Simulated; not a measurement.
# Os: response to strain

Os is deformed so: equal xy, yz and zx engineering shear strains of +2 %. What stress and forces result, by PAW and all-electron datasets made for the crystal?

Program: an electronic-structure code. Level of theory: DFT PBEsol, scalar-relativistic. These are calculated values, not measurements.

6 further runs of the same task are left out: 6 that didn't finish.

**1. Starting point**

The structure is hexagonal, space group P6_3/mmc (No. 194). The conventional cell has a = 2.734 Å, b = 2.734 Å, c = 4.320 Å, α = 90.00°, β = 90.00°, γ = 120.00°. Os (site symmetry -6m2) has 12 Os at 2.68 to 2.73 Å as nearest neighbours.

As a file:

```
CELL_PARAMETERS angstrom
2.73410 0.00000 0.00000
-1.36705 2.36780 0.00000
0.00000 0.00000 4.31970
ATOMIC_POSITIONS crystal
Os 0.33333 0.66667 0.25000
Os 0.66667 0.33333 0.75000
```

Atoms are numbered in the order of the input: Os1, Os2.

**2. The deformed structure**

Space group P6_3/mmc before, P-1 after.

**3. Frozen-core PAW**

Contents of input.yaml:

```yaml
crystal:
  lattice:
    - [2.7340999755, 0.0273409998, 0.0273409998]
    - [-1.3433719874, 2.3541295354, 0.0100075005]
    - [0.043197, 0.043197, 4.3197]
  atoms:
    - { symbol: Os, position: [0.3333333333, 0.6666666667, 0.25] }
    - { symbol: Os, position: [0.6666666667, 0.3333333333, 0.75] }
kpoints:
  mp_grid: { grid: [15, 15, 9] }
scf:
  occupations: { method: fermi_dirac, width: 0.05 }
hamiltonian:
  xc: pbesol
  pseudopotentials: { kind: paw }
output:
  forces: true
  stress: true
  eigenvalues: true
  efg: { contact_densities: true }
```

On the command line:

```console
> dft run input.yaml --threads 1 --pin off --max-ram 3072MiB --backend cpu --events-out ev --progress --plain --runs-dir out
```

Output (excerpt; [...] marks lines left out):

```text
Os: output.efg is read without spin–orbit coupling, which moves field gradients at and beside such atoms by some per cent and up to a factor of two; PAW files take it under magnetization.noncollinear and magnetization.spin_orbit
[...]
Pseudopotentials: kind: paw
Pseudopotential: Os, paw, valence charge 16, recommended cutoff 420 eV (normal)
Functional definition: PBEsol
[...]
Crystal: 2 atoms, lattice volume = 27.957 Å³
Basis set: ecut = 420 eV, 547 PW (Γ), exchange–correlation on 40×40×60 points (8 copies of the dense FFT grid, shifted against one another)
Bands: 20, of which v1, the nominal top of the filled ones, is band 16 counted from 1 (15 counted from 0)
Symmetry: 2 space group operations
Space group: P-1 (ITA 2), of the structure as read, at distance tolerance 3.0e-5 Å
k-points: 1013 of 2025
[...]
SCF iter   1: F=—  HF=-22502.099825 eV  |F-HF|=—  |Δ(HF+E_count)|=         —  Δρ=1.07e-2  dr2=1.48e-2  ethr=1.77e-3  ⟨swp⟩=4.8  Hψ=79215  notcnv=0
[...]
SCF iter   6: F=-22502.099121 eV  HF=-22502.099121 eV  |F-HF|=3.51e-8  |Δ(HF+E_count)|=   2.18e-8  Δρ=6.94e-6  dr2=3.97e-8  ethr=3.13e-10  ⟨swp⟩=4.6  Hψ=67879  notcnv=0
[...]
SCF converged after 6 iterations
Free energy (F): -22502.099121 eV
[...]
E sigma→0 (E₀):  -22502.094728 eV
Entropy (-TS):   -0.008786 eV (-4.393 meV/atom)
Fermi energy:    25.854590 eV
[...]
--- Forces (eV/Å), atoms counted from 1 ---
  atom   1  Os    -0.03635259     0.00064920     0.01834613
  atom   2  Os     0.03635259    -0.00064920    -0.01834613
[...]
--- Stress (GPa, compression-positive) ---
       -2.672805      -5.476984      -5.305339
       -5.476984      -2.439773      -5.290557
       -5.305339      -5.290557      -1.882931
  P = ⅓ Tr σ = -2.3318 GPa (-23.318 kbar)
--- PAW observables at the nuclei: V_zz in 10²¹ V/m², potentials from the cell's mean, atoms counted from 1 ---
  atom   1  Os V_zz =    -6.725083   η = 0.7081   by run symmetry: allowed
            electrostatic potential = -15470.018561 V   contact ρ = 10298590.294886 e/Å³
  atom   2  Os V_zz =    -6.725083   η = 0.7081   by run symmetry: allowed
            electrostatic potential = -15470.018561 V   contact ρ = 10298590.294886 e/Å³
--- Band table (eV; the first three rows and the last of 1013) ---
  k-point 0: bands = ["-60.7346", "-60.6168", "-20.7394", "-19.8075", "-19.7767", "-19.6384", "-19.5967", "-19.5477", "14.8709", "18.0348", "22.5773", "23.0169", "23.0214", "23.4360", "23.8386", "24.2833", "24.3649", "25.8643", "27.4891", "27.6281"]
[...]
```

Run time: 21 s. Hardware: 1 thread of Arm Neoverse V2, shared host; peak memory 0.69 GiB.

This run gives: pressure -2.33 GPa; no gap; largest force 0.041 eV/Å; Vzz Os1 -6.73 (η = 0.71) (10²¹ V/m²).

**4. Datasets made for this crystal**

Edit input.yaml of step 3 so:

```diff
@@ -14,3 +14,3 @@
   xc: pbesol
-  pseudopotentials: { kind: paw }
+  pseudopotentials: { kind: all_electron, datasets: crystal }
 output:
```

On the command line:

```console
> dft run input.yaml --threads 1 --pin off --max-ram 3072MiB --backend cpu --events-out ev --progress --plain --runs-dir out
```

Output (excerpt; [...] marks lines left out):

```text
[...]
band count auto-derived: 13 (N_el = 16.0; filled up to band 8; 12 by the electrons, moments and atoms)
Os: output.efg is read without spin–orbit coupling, which moves field gradients at and beside such atoms by some per cent and up to a factor of two; PAW files take it under magnetization.noncollinear and magnetization.spin_orbit
[...]
Pseudopotentials: kind: all_electron
Pseudopotential: Os, paw, valence charge 30, recommended cutoff 320 eV (normal), Koelling and Harmon's equation, gaussian nucleus
Functional definition: PBEsol
[...]
Crystal: 2 atoms, lattice volume = 27.957 Å³
Basis set: ecut = 320 eV, 357 PW (Γ), exchange–correlation on 32×32×54 points (8 copies of the dense FFT grid, shifted against one another)
Bands: 13, of which v1, the nominal top of the filled ones, is band 8 counted from 1 (7 counted from 0)
Symmetry: 2 space group operations
[...]
  atom   1  Os    -0.03640141     0.00064130     0.01820059
  atom   2  Os     0.03640141    -0.00064130    -0.01820059
[...]
--- Stress (GPa, compression-positive) ---
       -2.669325      -5.473408      -5.301973
       -5.473408      -2.436691      -5.287265
       -5.301973      -5.287265      -1.896954
  P = ⅓ Tr σ = -2.3343 GPa (-23.343 kbar)
  It holds what live shells' own plane waves past their cutoff add
--- PAW observables at the nuclei: V_zz in 10²¹ V/m², potentials from the cell's mean, atoms counted from 1 ---
  atom   1  Os V_zz =    -6.798946   η = 0.7088   by run symmetry: allowed
            electrostatic potential = -15467.104076 V   contact ρ = 10292936.684387 e/Å³
  atom   2  Os V_zz =    -6.798946   η = 0.7088   by run symmetry: allowed
            electrostatic potential = -15467.104076 V   contact ρ = 10292936.684387 e/Å³
--- Band table (eV; the first three rows and the last of 1013) ---
  k-point 0: bands = ["21.6005", "24.7592", "29.3003", "29.7399", "29.7451", "30.1587", "30.5613", "31.0061", "31.0877", "32.5876", "34.2104"]
[...]
```

It took 1.9 min on 1 thread of Arm Neoverse V2, shared host; peak memory 1.5 GiB.

Result: pressure -2.33 GPa; no gap; largest force 0.041 eV/Å; Vzz Os1 -6.80 (η = 0.71) (10²¹ V/m²).

**5. Stress and forces compared**

Stress (GPa, compression positive):

```tsv
method	xx	yy	zz	yz	xz	xy
PAW	-2.67	-2.44	-1.88	-5.29	-5.31	-5.48
crystal datasets	-2.67	-2.44	-1.90	-5.29	-5.30	-5.47
```

Forces (eV/Å):

```tsv
atom	PAW x	PAW y	PAW z	crystal datasets x	crystal datasets y	crystal datasets z
Os1	-0.036	0.001	0.018	-0.036	0.001	0.018
Os2	0.036	-0.001	-0.018	0.036	-0.001	-0.018
```

| method | pressure (GPa) | largest force (eV/Å) | Vzz Os1 (10²¹ V/m²) | SCF cycles, all passes | time |
| --- | --- | --- | --- | --- | --- |
| PAW | -2.33 | 0.041 | -6.73 | 6 | 21 s |
| crystal datasets | -2.33 | 0.041 | -6.80 | 10 | 1.9 min |

**6. Results**

| quantity | value |
| --- | --- |
| pressure | PAW -2.33, crystal datasets -2.33 GPa |
| largest shear or deviatoric stress (PAW) | 5.48 GPa |

In words: The largest part of the stress beyond the pressure is 5.48 GPa in size, in the yx component; the atoms are carried along and not relaxed. No run of the undeformed cell stands beside it, so the pressure holds what the given cell had before the change. Spin-orbit coupling is left out, though the cell holds Os; in elements this heavy it can shift bands and gaps by tenths of an eV.
